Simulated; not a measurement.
# C₄H₁₃BO: one molecule under many settings, part 2 of 2

Gaussian basis; the settings change from run to run. The steps go on from the part before.

## (9) B2PLYP/cc-pVTZ-DK

Set apart from the defaults: charge +1, multiplicity 2, atoms shaken by 0.03 Å, density fitting with cc-pVTZ-jkfit, relativity set to scalar.

The input, in.yaml:

```yaml
crystal:
  periodic: [false, false, false]
  atoms:
    - {symbol: C, position_ang: [-0.307025, -1.740143, -0.341781]}
    - {symbol: B, position_ang: [0.699725, -0.505331, -0.473542]}
    - {symbol: C, position_ang: [1.932119, -0.465254, 0.624572]}
    - {symbol: O, position_ang: [-0.193969, 0.916282, -0.147449]}
    - {symbol: C, position_ang: [-1.054224, 1.296698, -1.158316]}
    - {symbol: C, position_ang: [-0.810412, 1.034776, 1.173395]}
    - {symbol: H, position_ang: [0.240590, -2.693971, -0.662577]}
    - {symbol: H, position_ang: [-1.179659, -1.645601, -1.046869]}
    - {symbol: H, position_ang: [-0.704841, -1.903886, 0.654559]}
    - {symbol: H, position_ang: [1.129673, -0.225350, -1.541263]}
    - {symbol: H, position_ang: [2.689340, -1.216287, 0.300572]}
    - {symbol: H, position_ang: [1.619326, -0.727968, 1.605885]}
    - {symbol: H, position_ang: [2.474285, 0.495679, 0.631558]}
    - {symbol: H, position_ang: [-0.503061, 1.263473, -2.053724]}
    - {symbol: H, position_ang: [-1.946956, 0.651714, -1.182517]}
    - {symbol: H, position_ang: [-1.395676, 2.376320, -0.979662]}
    - {symbol: H, position_ang: [-0.050463, 0.732122, 1.851517]}
    - {symbol: H, position_ang: [-1.657918, 0.327434, 1.255117]}
    - {symbol: H, position_ang: [-1.129118, 2.033811, 1.366051]}
basis:
  gaussian: {orbitals: cc-pVTZ-DK, fitting: {mean_field: cc-pVTZ-jkfit}}
total_charge: 1
magnetization: {spin_polarized: true, initial_magnetization: 1}
hamiltonian: {xc: {name: B2PLYP}, pseudopotentials: {relativity: scalar}}
output: {forces: true}
```

The run is started by

```
$ dft run in.yaml --threads 4 --pin off --events-out ev --progress --plain --max-ram 11315MiB
```

The program printed (excerpt; [...] marks lines left out):

```text
Functional definition: B2PLYP
  name "B2PLYP"
  cite "Grimme, J. Chem. Phys. 124, 034108 (2006) doi:10.1063/1.2148954"
  cite "Becke, Phys. Rev. A 38, 3098 (1988) doi:10.1103/PhysRevA.38.3098"
  cite "Lee, Yang & Parr, Phys. Rev. B 37, 785 (1988) doi:10.1103/PhysRevB.37.785"
[...]
864 factors; integrals over basis functions are off by at most 7.0e-1 eV
[...]
mean field -7063.54389572 eV, -259.5804503257 hartree, gradient 3.4e-6 eV, S^2 0.757383; 2 other end points of the search recorded, 0 dependent functions left out
6 core orbitals not correlated: weight in the atoms' cores, before any rotation towards them, 1.000 or more for the frozen orbitals, at most 0.000 for the correlated occupied ones
reference -7063.54407935 eV, -259.5804570739 hartree; 19, 18 occupied and 337, 338 virtual orbitals, 864 factors
second order -34.69579363 eV of doubles, -0.00000000 eV of singles
[...]
Atom 9 at     1.129673    -0.225350    -1.541263 Å, force     0.751722     0.251227    -0.013345 eV/Å
Atom 10 at     2.689340    -1.216287     0.300572 Å, force    -0.895874     0.286756    -0.140028 eV/Å
Atom 11 at     1.619326    -0.727968     1.605885 Å, force    -0.853778    -0.265453     0.632162 eV/Å
Atom 12 at     2.474285     0.495679     0.631558 Å, force    -0.930800     0.018348    -0.570746 eV/Å
Atom 13 at    -0.503061     1.263473    -2.053724 Å, force     0.395744    -0.119578    -1.224542 eV/Å
Atom 14 at    -1.946956     0.651714    -1.182517 Å, force     0.357283     0.150290    -0.128978 eV/Å
Atom 15 at    -1.395676     2.376320    -0.979662 Å, force     0.509966    -1.553687    -0.234049 eV/Å
Atom 16 at    -0.050463     0.732122     1.851517 Å, force     0.425635     0.008188     0.658280 eV/Å
Atom 17 at    -1.657918     0.327434     1.255117 Å, force     0.361172     0.493180    -0.189883 eV/Å
Atom 18 at    -1.129118     2.033811     1.366051 Å, force    -0.061525     0.691074    -0.203282 eV/Å
Dipole moment:     0.049659    -0.014533     0.192862 e Å
```

Run time: 74 s. Hardware: 4 threads of Arm Neoverse V1, shared host; peak memory 1.6 GiB.

Largest force 4.023 eV/Å, ⟨S²⟩ 0.757.

## (10) CAM-B3LYP/def2-SVP

Options: coordinates scaled by 0.92, D4 dispersion, relativity set to none.

The input, in.yaml:

```yaml
crystal:
  periodic: [false, false, false]
  atoms:
    - {symbol: C, position_ang: [-0.263526, -1.587100, -0.320021]}
    - {symbol: B, position_ang: [0.672099, -0.453327, -0.403438]}
    - {symbol: C, position_ang: [1.769665, -0.430547, 0.572308]}
    - {symbol: O, position_ang: [-0.169518, 0.851504, -0.098793]}
    - {symbol: C, position_ang: [-0.980905, 1.215803, -1.057614]}
    - {symbol: C, position_ang: [-0.730091, 0.919373, 1.081352]}
    - {symbol: H, position_ang: [0.233131, -2.418698, -0.599483]}
    - {symbol: H, position_ang: [-1.060326, -1.524892, -0.934535]}
    - {symbol: H, position_ang: [-0.605365, -1.769350, 0.611900]}
    - {symbol: H, position_ang: [0.988521, -0.194278, -1.444070]}
    - {symbol: H, position_ang: [2.452011, -1.115687, 0.287049]}
    - {symbol: H, position_ang: [1.504679, -0.682332, 1.513129]}
    - {symbol: H, position_ang: [2.254674, 0.451678, 0.608830]}
    - {symbol: H, position_ang: [-0.462088, 1.159714, -1.910256]}
    - {symbol: H, position_ang: [-1.776395, 0.601304, -1.099209]}
    - {symbol: H, position_ang: [-1.282681, 2.159116, -0.888087]}
    - {symbol: H, position_ang: [-0.039382, 0.649477, 1.751542]}
    - {symbol: H, position_ang: [-1.519977, 0.298681, 1.132207]}
    - {symbol: H, position_ang: [-1.022892, 1.865607, 1.248982]}
basis:
  gaussian: {orbitals: def2-SVP}
hamiltonian: {xc: {name: CAM-B3LYP}, dispersion: d4, pseudopotentials: {relativity: none}}
```

Launched as before.

The program printed (excerpt; [...] marks lines left out):

```text
Functional definition: CAM-B3LYP
  name "CAM-B3LYP"
  cite "Yanai, Tew & Handy, Chem. Phys. Lett. 393, 51 (2004) doi:10.1016/j.cplett.2004.06.011"
  cite "Iikura, Tsuneda, Yanai & Hirao, J. Chem. Phys. 115, 3540 (2001) doi:10.1063/1.1383587"
  cite "Becke, Phys. Rev. A 38, 3098 (1988) doi:10.1103/PhysRevA.38.3098"
  cite "Lee, Yang & Parr, Phys. Rev. B 37, 785 (1988) doi:10.1103/PhysRevB.37.785"
  cite "Vosko, Wilk & Nusair, Can. J. Phys. 58, 1200 (1980) doi:10.1139/p80-159"
[...]
  # Exact exchange under (alpha + beta erf(omega r))/r, Becke's under what is left of 1/r.
[...]
1683 factors; their error is unknown
456 factors; integrals over basis functions are off by at most 6.7e-6 eV
[...]
mean field -7070.36806384 eV, -259.8312338785 hartree, gradient 5.2e-5 eV, S^2 0.000000; 0 other end points of the search recorded, 0 dependent functions left out
reference -7070.36818585 eV, -259.8312383623 hartree; 25, 25 occupied and 124, 124 virtual orbitals, 1683 factors
Total energy: -7070.71973464 eV, -259.8441575419 hartree
```

Wall time 2.1 s (4 threads of Arm Neoverse V1, shared host); peak memory 0.36 GiB.

## (11) The runs in one table

```tsv
level	charge	multiplicity	geometry	functions	energy (eV)	time
PBEsol/6-31G	0	1	shaken	80	-7038.913	1.1 s
LC-wPBE/ANO-RCC-VTZP	0	1	relaxed	362	-7085.455	22 s
revPBE0/6-31G	0	1	shaken	80	-7064.205	1.3 s
HF/aug-pcseg-2	1	2	relaxed	575	-7029.157	4.1 min
PBE0-DH/6-31G	0	3	shaken	80	-7055.737	3.1 s
B97/def2-SVP	0	3	shaken	149	-7055.315	17 s
PBE-QIDH/cc-pVDZ	0	1	relaxed	149	-7072.174	3.6 s
B2PLYP/cc-pVTZ-DK	1	2	shaken	362	-7072.912	74 s
CAM-B3LYP/def2-SVP	0	1	scaled	149	-7070.720	2.1 s
```

## (12) Results

What follows sums up all 2 parts.

| quantity | value |
| --- | --- |
| runs | 9 |
| quickest | PBEsol/6-31G, 1.1 s |
| slowest | HF/aug-pcseg-2, 4.1 min |
| spread of total energies, same state and geometry | 13.3 eV |

Run time spans a factor of 230, from PBEsol/6-31G to HF/aug-pcseg-2. The jobs differ in tasks and options as well as level. 
